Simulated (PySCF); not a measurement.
# RbZn: changing the method

Starting from one script, swap the method and compare what comes out for RbZn.

Program: PySCF 2.14.0. Level of theory: method and basis as typed in the scripts. These are calculated values, not measurements.

9 further runs of the same task are left out: 1 for a known fault of the program, 8 that didn't finish.

## 1. The starting structure

RbZn: 2 atoms, charge 0, spin multiplicity 2.

Bond lengths: Rb1–Zn2 3.413 Å.

## 2. The run that the others are compared with

The input, input.py:

```python
from pyscf import gto, dft

mol = gto.M(
    atom='Rb 0 0 0; Zn 0 0 3.413',
    basis='lanl2dz',
    ecp={'Rb': 'lanl2dz', 'Zn': 'lanl2dz'},
    charge=0,
    spin=1,
    verbose=4,
)
mf = dft.UKS(mol, xc='tpssh')
mf.kernel()
mf.dip_moment()
print('orbital energies (hartree):', [e[max(0, n-3):n+3].round(4) for e, n in zip(mf.mo_energy, mol.nelec)])
```

The run is started by

```console
> OMP_NUM_THREADS=1 python input.py
```

What it wrote:

```text
PySCF version 2.14.0

[INPUT] verbose = 4
[INPUT] num. atoms = 2
[INPUT] num. electrons = 21
[INPUT] charge = 0
[INPUT] spin (= nelec alpha-beta = 2S) = 1
[INPUT] symmetry False subgroup None
[INPUT] Mole.unit = angstrom
[INPUT] Symbol           X                Y                Z      unit          X                Y                Z       unit  Magmom
[INPUT]  1 Rb     0.000000000000   0.000000000000   0.000000000000 AA    0.000000000000   0.000000000000   0.000000000000 Bohr   0.0
[INPUT]  2 Zn     0.000000000000   0.000000000000   3.413000000000 AA    0.000000000000   0.000000000000   6.449635263141 Bohr   0.0

nuclear repulsion = 16.7451329561559
number of shells = 11
number of NR pGTOs = 57
number of NR cGTOs = 30
basis = lanl2dz
ecp = {'Rb': 'lanl2dz', 'Zn': 'lanl2dz'}

******** <class 'pyscf.dft.uks.UKS'> ********
method = UKS
initial guess = minao
damping factor = 0
level_shift factor = 0
DIIS = <class 'pyscf.scf.diis.CDIIS'>
diis_start_cycle = 1
diis_space = 8
diis_damp = 0
SCF conv_tol = 1e-09
SCF conv_tol_grad = None
SCF max_cycles = 50
direct_scf = True
direct_scf_tol = 1e-13
number electrons alpha = 11  beta = 10
XC library pyscf.dft.libxc version 7.0.0
    S. Lehtola, C. Steigemann, M. J.T. Oliveira, and M. A.L. Marques.,  SoftwareX 7, 1–5 (2018)
XC functionals = tpssh
    V. N. Staroverov, G. E. Scuseria, J. Tao, and J. P. Perdew.,  J. Chem. Phys. 119, 12129 (2003)
radial grids:
    Treutler-Ahlrichs [JCP 102, 346 (1995); DOI:10.1063/1.469408] (M4) radial grids

becke partition: Becke, JCP 88, 2547 (1988); DOI:10.1063/1.454033
pruning grids: <function nwchem_prune>
grids dens level: 3
symmetrized grids: False
atomic radii adjust function: <function treutler_atomic_radii_adjust>
small_rho_cutoff = 0
Set gradient conv threshold to 3.16228e-05
tot grids = 42552
init E= -85.7844173933829
[... the frontier-level lines of each cycle are left out ...]

cycle= 1 E= -42.1100796204394  delta_E= 43.7  |g|= 2.38  |ddm|= 5.09
cycle= 2 E= -40.0775726454661  delta_E= 2.03  |g|=  1.2  |ddm|= 7.33

cycle= 3 E= -30.460992382157  delta_E= 9.62  |g|= 0.925  |ddm|= 16.5
cycle= 4 E= -86.6703750512882  delta_E= -56.2  |g|= 2.44  |ddm|= 15.5
cycle= 5 E= -86.8481436520566  delta_E= -0.178  |g|= 2.39  |ddm|= 0.0891
cycle= 6 E= -87.2444347310598  delta_E= -0.396  |g|= 2.26  |ddm|= 0.263
cycle= 7 E= -88.5154769096872  delta_E= -1.27  |g|= 1.63  |ddm|= 1.75
cycle= 8 E= -89.1756309353173  delta_E= -0.66  |g|= 0.65  |ddm|= 1.24

cycle= 9 E= -33.1037363255659  delta_E= 56.1  |g|= 2.62  |ddm|= 13.3

cycle= 10 E= -66.7520506061106  delta_E= -33.6  |g|= 6.42  |ddm|= 11.2
cycle= 11 E= -89.341678696822  delta_E= -22.6  |g|= 0.126  |ddm|= 4.72
cycle= 12 E= -89.4117990207627  delta_E= -0.0701  |g|= 0.0812  |ddm|= 0.937
cycle= 13 E= -89.4224511215787  delta_E= -0.0107  |g|= 0.0279  |ddm|= 0.23
cycle= 14 E= -89.4234647846426  delta_E= -0.00101  |g|= 0.00258  |ddm|= 0.101
cycle= 15 E= -89.4234799496959  delta_E= -1.52e-05  |g|= 0.0042  |ddm|= 0.0199
cycle= 16 E= -89.4234887230793  delta_E= -8.77e-06  |g|= 0.000807  |ddm|= 0.00487
cycle= 17 E= -89.423490166184  delta_E= -1.44e-06  |g|= 0.000114  |ddm|= 0.00357
cycle= 18 E= -89.4234902456543  delta_E= -7.95e-08  |g|= 2.61e-05  |ddm|= 0.00102
cycle= 19 E= -89.4234902485159  delta_E= -2.86e-09  |g|= 2.66e-06  |ddm|= 0.000157
cycle= 20 E= -89.4234902485618  delta_E= -4.6e-11  |g|= 5.55e-07  |ddm|= 3.23e-05
Extra cycle  E= -89.423490248564  delta_E= -2.1e-12  |g|= 2.58e-07  |ddm|= 8.15e-06
converged SCF energy = -89.423490248564  <S^2> = 0.75200551  2S+1 = 2.0020045
Dipole moment(X, Y, Z, Debye): -0.00000,  0.00000, -0.17049
orbital energies (hartree): [array([-0.5386, -0.2241, -0.09  , -0.0427, -0.0427, -0.0327]), array([-0.5385, -0.5384, -0.2166, -0.0583, -0.0354, -0.0354])]
```

Wall time 5.4 s (1 thread of Arm Neoverse V1, shared host).

Base result: E(SCF) = -89.423490 Eh, ⟨S²⟩ = 0.752, μ = 0.17 D.

The bond length is a typed value, not an optimised one.

## 3. Olyp

Edit 1 changes functional: tpssh → olyp.

Changes to input.py since step 2:

```diff
@@ -10,3 +10,3 @@
 )
-mf = dft.UKS(mol, xc='tpssh')
+mf = dft.UKS(mol, xc='olyp')
 mf.kernel()
```

The run is started by

```console
> OMP_NUM_THREADS=1 python input.py
```

What it wrote:

```text
[... 37 set-up lines left out, the same as in an earlier log ...]
XC functionals = olyp
    N. C. Handy and A. J. Cohen.,  Mol. Phys. 99, 403 (2001)
    C. Lee, W. Yang, and R. G. Parr.,  Phys. Rev. B 37, 785 (1988)
    B. Miehlich, A. Savin, H. Stoll, and H. Preuss.,  Chem. Phys. Lett. 157, 200 (1989)
[... 11 set-up lines left out, the same as in an earlier log ...]
init E= -86.3712966704074
[... the frontier-level lines of each cycle are left out ...]

cycle= 1 E= -41.9173812753491  delta_E= 44.5  |g|= 2.57  |ddm|= 5.19
cycle= 2 E= -40.8387805257024  delta_E= 1.08  |g|= 1.23  |ddm|=  7.4

cycle= 3 E= -30.3708661047382  delta_E= 10.5  |g|= 0.914  |ddm|= 16.6

cycle= 4 E= -87.0373293250477  delta_E= -56.7  |g|= 2.44  |ddm|= 15.6

cycle= 5 E= -87.2075104682747  delta_E= -0.17  |g|=  2.4  |ddm|= 0.108
cycle= 6 E= -87.3858811739525  delta_E= -0.178  |g|= 2.35  |ddm|= 0.164
cycle= 7 E= -88.0579918033534  delta_E= -0.672  |g|= 2.11  |ddm|= 0.467
cycle= 8 E= -88.8939655222175  delta_E= -0.836  |g|= 1.67  |ddm|= 1.01

cycle= 9 E= -89.7441163977958  delta_E= -0.85  |g|= 0.68  |ddm|= 1.23
cycle= 10 E= -89.5819979558629  delta_E= 0.162  |g|= 0.883  |ddm|= 1.06
cycle= 11 E= -89.8476687486056  delta_E= -0.266  |g|= 0.373  |ddm|= 0.956

cycle= 12 E= -89.8878676499255  delta_E= -0.0402  |g|= 0.0183  |ddm|= 0.362
cycle= 13 E= -89.8886298402884  delta_E= -0.000762  |g|= 0.0073  |ddm|= 0.0653
cycle= 14 E= -89.8886706340787  delta_E= -4.08e-05  |g|= 0.00128  |ddm|= 0.0218
cycle= 15 E= -89.8886721459953  delta_E= -1.51e-06  |g|= 0.000267  |ddm|= 0.00424
cycle= 16 E= -89.8886722843841  delta_E= -1.38e-07  |g|= 6.4e-05  |ddm|= 0.00124
cycle= 17 E= -89.8886722941722  delta_E= -9.79e-09  |g|= 7.47e-06  |ddm|= 0.00042
cycle= 18 E= -89.8886722944625  delta_E= -2.9e-10  |g|= 1.6e-06  |ddm|= 5.7e-05
Extra cycle  E= -89.8886722944734  delta_E= -1.1e-11  |g|= 8.58e-07  |ddm|= 1.21e-05
converged SCF energy = -89.8886722944734  <S^2> = 0.75078372  2S+1 = 2.0007836
Dipole moment(X, Y, Z, Debye):  0.00000, -0.00000,  0.35062
orbital energies (hartree): [array([-0.5221, -0.2015, -0.0773, -0.044 , -0.044 , -0.0326]), array([-0.5221, -0.5221, -0.1966, -0.0752, -0.0443, -0.0443])]
```

Run time: 2.8 s. Hardware: 1 thread of Arm Neoverse V1, shared host.

Outcome: E(SCF) = -89.888672 Eh, ⟨S²⟩ = 0.751, μ = 0.35 D (reversed against the base).

## 4. Scan

Edit 2 changes functional: tpssh → scan.

Changes to input.py since step 2:

```diff
@@ -10,3 +10,3 @@
 )
-mf = dft.UKS(mol, xc='tpssh')
+mf = dft.UKS(mol, xc='scan')
 mf.kernel()
```

The run is started by

```console
> OMP_NUM_THREADS=1 python input.py
```

What it wrote:

```text
[... 37 set-up lines left out, the same as in an earlier log ...]
XC functionals = scan
    J. Sun, A. Ruzsinszky, and J. P. Perdew.,  Phys. Rev. Lett. 115, 036402 (2015)
    J. Sun, A. Ruzsinszky, and J. P. Perdew.,  Phys. Rev. Lett. 115, 036402 (2015)
[... 11 set-up lines left out, the same as in an earlier log ...]
init E= -85.2440717228103
[... the frontier-level lines of each cycle are left out ...]

cycle= 1 E= -43.2402457683744  delta_E=   42  |g|= 2.23  |ddm|= 5.43
cycle= 2 E= -39.3713734911242  delta_E= 3.87  |g|= 1.16  |ddm|=  7.5

cycle= 3 E= -30.4828168901412  delta_E= 8.89  |g|= 0.926  |ddm|= 16.4
cycle= 4 E= -86.2939773543079  delta_E= -55.8  |g|= 2.42  |ddm|= 15.4
cycle= 5 E= -86.4735140161044  delta_E= -0.18  |g|= 2.36  |ddm|= 0.0857
cycle= 6 E= -86.9564694592249  delta_E= -0.483  |g|= 2.19  |ddm|= 0.312

cycle= 7 E= -88.3017614360371  delta_E= -1.35  |g|= 1.19  |ddm|= 2.34

cycle= 8 E= -71.6974126878963  delta_E= 16.6  |g|= 3.37  |ddm|= 4.89
cycle= 9 E= -71.2468097255023  delta_E= 0.451  |g|= 3.57  |ddm|= 0.512
cycle= 10 E= -71.3264362238652  delta_E= -0.0796  |g|= 3.56  |ddm|= 0.189
cycle= 11 E= -77.0991983809825  delta_E= -5.77  |g|= 2.38  |ddm|= 6.52
cycle= 12 E= -88.6580539292159  delta_E= -11.6  |g|= 0.744  |ddm|= 3.75
cycle= 13 E= -88.8513015447673  delta_E= -0.193  |g|= 0.31  |ddm|= 0.721
cycle= 14 E= -88.9275261160963  delta_E= -0.0762  |g|= 0.0808  |ddm|= 0.859
cycle= 15 E= -88.9321351538119  delta_E= -0.00461  |g|= 0.0146  |ddm|= 0.164
cycle= 16 E= -88.9323919624846  delta_E= -0.000257  |g|= 0.0106  |ddm|= 0.115
cycle= 17 E= -88.9326854130267  delta_E= -0.000293  |g|= 0.00159  |ddm|= 0.0523
cycle= 18 E= -88.932700155116  delta_E= -1.47e-05  |g|= 0.00069  |ddm|= 0.0128
cycle= 19 E= -88.9327028880239  delta_E= -2.73e-06  |g|= 0.000126  |ddm|= 0.00545
cycle= 20 E= -88.9327029624624  delta_E= -7.44e-08  |g|= 4.15e-05  |ddm|= 0.00113
cycle= 21 E= -88.9327029686094  delta_E= -6.15e-09  |g|= 4.77e-06  |ddm|= 0.000256
cycle= 22 E= -88.9327029686855  delta_E= -7.61e-11  |g|= 4.73e-07  |ddm|= 4.29e-05
Extra cycle  E= -88.9327029686862  delta_E= -6.82e-13  |g|= 2.19e-07  |ddm|= 5.78e-06
converged SCF energy = -88.9327029686862  <S^2> = 0.75492807  2S+1 = 2.004922
Dipole moment(X, Y, Z, Debye): -0.00000,  0.00000, -0.54627
orbital energies (hartree): [array([-0.5067, -0.2217, -0.0908, -0.0497, -0.0497, -0.0396]), array([-0.5066, -0.5066, -0.2161, -0.0544, -0.0333, -0.0333])]
```

Wall time 5.2 s (1 thread of Arm Neoverse V1, shared host).

Result: E(SCF) = -88.932703 Eh, ⟨S²⟩ = 0.755, μ = 0.55 D.

## 5. Population analysis

Edit 3 changes step after the SCF: none → analyze.

Changes to input.py since step 2:

```diff
@@ -12,2 +12,3 @@
 mf.kernel()
+mf.mulliken_pop()
 mf.dip_moment()
```

The run is started by

```console
> OMP_NUM_THREADS=1 python input.py
```

What it wrote:

```text
[... 50 set-up lines left out, the same as in an earlier log ...]
init E= -85.7844173933829
[... the frontier-level lines of each cycle are left out ...]

cycle= 1 E= -42.1100796204394  delta_E= 43.7  |g|= 2.38  |ddm|= 5.09
cycle= 2 E= -40.0775726454661  delta_E= 2.03  |g|=  1.2  |ddm|= 7.33

cycle= 3 E= -30.460992382157  delta_E= 9.62  |g|= 0.925  |ddm|= 16.5
cycle= 4 E= -86.6703750512882  delta_E= -56.2  |g|= 2.44  |ddm|= 15.5
cycle= 5 E= -86.8481436520566  delta_E= -0.178  |g|= 2.39  |ddm|= 0.0891
cycle= 6 E= -87.2444347310598  delta_E= -0.396  |g|= 2.26  |ddm|= 0.263
cycle= 7 E= -88.5154769096872  delta_E= -1.27  |g|= 1.63  |ddm|= 1.75
cycle= 8 E= -89.1756309353173  delta_E= -0.66  |g|= 0.65  |ddm|= 1.24

cycle= 9 E= -33.1037363255659  delta_E= 56.1  |g|= 2.62  |ddm|= 13.3

cycle= 10 E= -66.7520506061106  delta_E= -33.6  |g|= 6.42  |ddm|= 11.2
cycle= 11 E= -89.341678696822  delta_E= -22.6  |g|= 0.126  |ddm|= 4.72
cycle= 12 E= -89.4117990207627  delta_E= -0.0701  |g|= 0.0812  |ddm|= 0.937
cycle= 13 E= -89.4224511215787  delta_E= -0.0107  |g|= 0.0279  |ddm|= 0.23
cycle= 14 E= -89.4234647846426  delta_E= -0.00101  |g|= 0.00258  |ddm|= 0.101
cycle= 15 E= -89.4234799496959  delta_E= -1.52e-05  |g|= 0.0042  |ddm|= 0.0199
cycle= 16 E= -89.4234887230793  delta_E= -8.77e-06  |g|= 0.000807  |ddm|= 0.00487
cycle= 17 E= -89.423490166184  delta_E= -1.44e-06  |g|= 0.000114  |ddm|= 0.00357
cycle= 18 E= -89.4234902456543  delta_E= -7.95e-08  |g|= 2.61e-05  |ddm|= 0.00102
cycle= 19 E= -89.4234902485159  delta_E= -2.86e-09  |g|= 2.66e-06  |ddm|= 0.000157
cycle= 20 E= -89.4234902485618  delta_E= -4.6e-11  |g|= 5.55e-07  |ddm|= 3.23e-05
Extra cycle  E= -89.423490248564  delta_E= -2.1e-12  |g|= 2.58e-07  |ddm|= 8.15e-06
converged SCF energy = -89.423490248564  <S^2> = 0.75200551  2S+1 = 2.0020045
 ** Mulliken pop       alpha | beta **
pop of  0 Rb 4s        1.00065 | 1.00025
pop of  0 Rb 5s        0.51517 | 0.04082
pop of  0 Rb 6s        0.22486 | -0.02356
pop of  0 Rb 4px       0.99575 | 0.99659
pop of  0 Rb 4py       0.99575 | 0.99659
pop of  0 Rb 4pz       0.99528 | 0.99635
pop of  0 Rb 5px       0.00572 | 0.00460
pop of  0 Rb 5py       0.00572 | 0.00460
pop of  0 Rb 5pz       0.03107 | 0.00361
pop of  0 Rb 6px      -0.00123 | -0.00100
pop of  0 Rb 6py      -0.00123 | -0.00100
pop of  0 Rb 6pz       0.00232 | -0.00507
pop of  1 Zn 4s        0.36967 | 0.35807
pop of  1 Zn 5s        0.63191 | 0.62119
pop of  1 Zn 4px       0.00007 | 0.00008
pop of  1 Zn 4py       0.00007 | 0.00008
pop of  1 Zn 4pz       0.09319 | 0.00815
pop of  1 Zn 5px      -0.00011 | -0.00009
pop of  1 Zn 5py      -0.00011 | -0.00009
pop of  1 Zn 5pz       0.13601 | 0.00038
pop of  1 Zn 3dxy      0.80186 | 0.80222
pop of  1 Zn 3dyz      0.80130 | 0.80206
pop of  1 Zn 3dz^2     0.80111 | 0.80192
pop of  1 Zn 3dxz      0.80130 | 0.80206
pop of  1 Zn 3dx2-y2    0.80185 | 0.80222
pop of  1 Zn 4dxy      0.19814 | 0.19778
pop of  1 Zn 4dyz      0.19852 | 0.19776
pop of  1 Zn 4dz^2     0.19875 | 0.19788
pop of  1 Zn 4dxz      0.19852 | 0.19776
pop of  1 Zn 4dx2-y2    0.19815 | 0.19778
In total            11.00000 | 10.00000
 ** Mulliken atomic charges   ( Nelec_alpha | Nelec_beta ) **
charge of  0Rb =      0.21739  (     4.76982      4.01279 )
charge of  1Zn =     -0.21739  (     6.23018      5.98721 )
Dipole moment(X, Y, Z, Debye): -0.00000,  0.00000, -0.17049
orbital energies (hartree): [array([-0.5386, -0.2241, -0.09  , -0.0427, -0.0427, -0.0327]), array([-0.5385, -0.5384, -0.2166, -0.0583, -0.0354, -0.0354])]
```

Wall time 5.5 s (1 thread of Arm Neoverse V1, shared host).

This run: E(SCF) = -89.423490 Eh (no change), ⟨S²⟩ = 0.752, μ = 0.17 D.

## 6. Revtpss

Edit 4 changes functional: tpssh → revtpss.

Changes to input.py since step 2:

```diff
@@ -10,3 +10,3 @@
 )
-mf = dft.UKS(mol, xc='tpssh')
+mf = dft.UKS(mol, xc='revtpss')
 mf.kernel()
```

The run is started by

```console
> OMP_NUM_THREADS=1 python input.py
```

What it wrote:

```text
[... 37 set-up lines left out, the same as in an earlier log ...]
XC functionals = revtpss
    J. P. Perdew, A. Ruzsinszky, G. I. Csonka, L. A. Constantin, and J. Sun.,  Phys. Rev. Lett. 103, 026403 (2009)
    J. P. Perdew, A. Ruzsinszky, G. I. Csonka, L. A. Constantin, and J. Sun.,  Phys. Rev. Lett. 106, 179902 (2011)
    J. P. Perdew, A. Ruzsinszky, G. I. Csonka, L. A. Constantin, and J. Sun.,  Phys. Rev. Lett. 103, 026403 (2009)
    J. P. Perdew, A. Ruzsinszky, G. I. Csonka, L. A. Constantin, and J. Sun.,  Phys. Rev. Lett. 106, 179902 (2011)
[... 11 set-up lines left out, the same as in an earlier log ...]
init E= -85.8681022071706
[... the frontier-level lines of each cycle are left out ...]

cycle= 1 E= -42.2225662475529  delta_E= 43.6  |g|= 2.44  |ddm|= 4.92
cycle= 2 E= -40.2967963242092  delta_E= 1.93  |g|=  1.2  |ddm|= 7.22

cycle= 3 E= -30.4179051859973  delta_E= 9.88  |g|= 0.911  |ddm|= 16.5
cycle= 4 E= -86.7043938416408  delta_E= -56.3  |g|= 2.44  |ddm|= 15.5
cycle= 5 E= -86.8740433630514  delta_E= -0.17  |g|=  2.4  |ddm|= 0.0873
cycle= 6 E= -87.2123988428471  delta_E= -0.338  |g|= 2.29  |ddm|= 0.242
cycle= 7 E= -88.3696343401557  delta_E= -1.16  |g|= 1.78  |ddm|=  1.3
cycle= 8 E= -89.1820006617721  delta_E= -0.812  |g|= 0.984  |ddm|=  1.1

cycle= 9 E= -65.5474404038887  delta_E= 23.6  |g|= 5.07  |ddm|= 4.16

cycle= 10 E= -62.2532581119634  delta_E= 3.29  |g|= 6.45  |ddm|=  2.2
cycle= 11 E= -89.4070547805364  delta_E= -27.2  |g|= 0.151  |ddm|= 5.03
cycle= 12 E= -89.4858763214805  delta_E= -0.0788  |g|= 0.0682  |ddm|= 0.953

cycle= 13 E= -89.4968295011298  delta_E= -0.011  |g|= 0.0131  |ddm|= 0.254
cycle= 14 E= -89.497116153728  delta_E= -0.000287  |g|= 0.00537  |ddm|= 0.0573
cycle= 15 E= -89.4971272163085  delta_E= -1.11e-05  |g|= 0.000959  |ddm|= 0.0105
cycle= 16 E= -89.4971305981124  delta_E= -3.38e-06  |g|= 0.000184  |ddm|= 0.00727
cycle= 17 E= -89.4971307386976  delta_E= -1.41e-07  |g|= 4.47e-05  |ddm|= 0.00117
cycle= 18 E= -89.4971307515419  delta_E= -1.28e-08  |g|= 6.01e-06  |ddm|= 0.000523
cycle= 19 E= -89.497130751738  delta_E= -1.96e-10  |g|= 1.14e-06  |ddm|= 5.16e-05
Extra cycle  E= -89.497130751743  delta_E= -5e-12  |g|= 8.57e-07  |ddm|= 1.36e-05
converged SCF energy = -89.497130751743  <S^2> = 0.75132975  2S+1 = 2.0013293
Dipole moment(X, Y, Z, Debye):  0.00000,  0.00000, -0.20897
orbital energies (hartree): [array([-0.5069, -0.2136, -0.085 , -0.0498, -0.0498, -0.0387]), array([-0.5068, -0.5067, -0.2068, -0.0724, -0.0446, -0.0446])]
```

Wall time 5.3 s (1 thread of Arm Neoverse V1, shared host).

Result: E(SCF) = -89.497131 Eh, ⟨S²⟩ = 0.751, μ = 0.21 D.

(Part 1 of 2 ends here.)
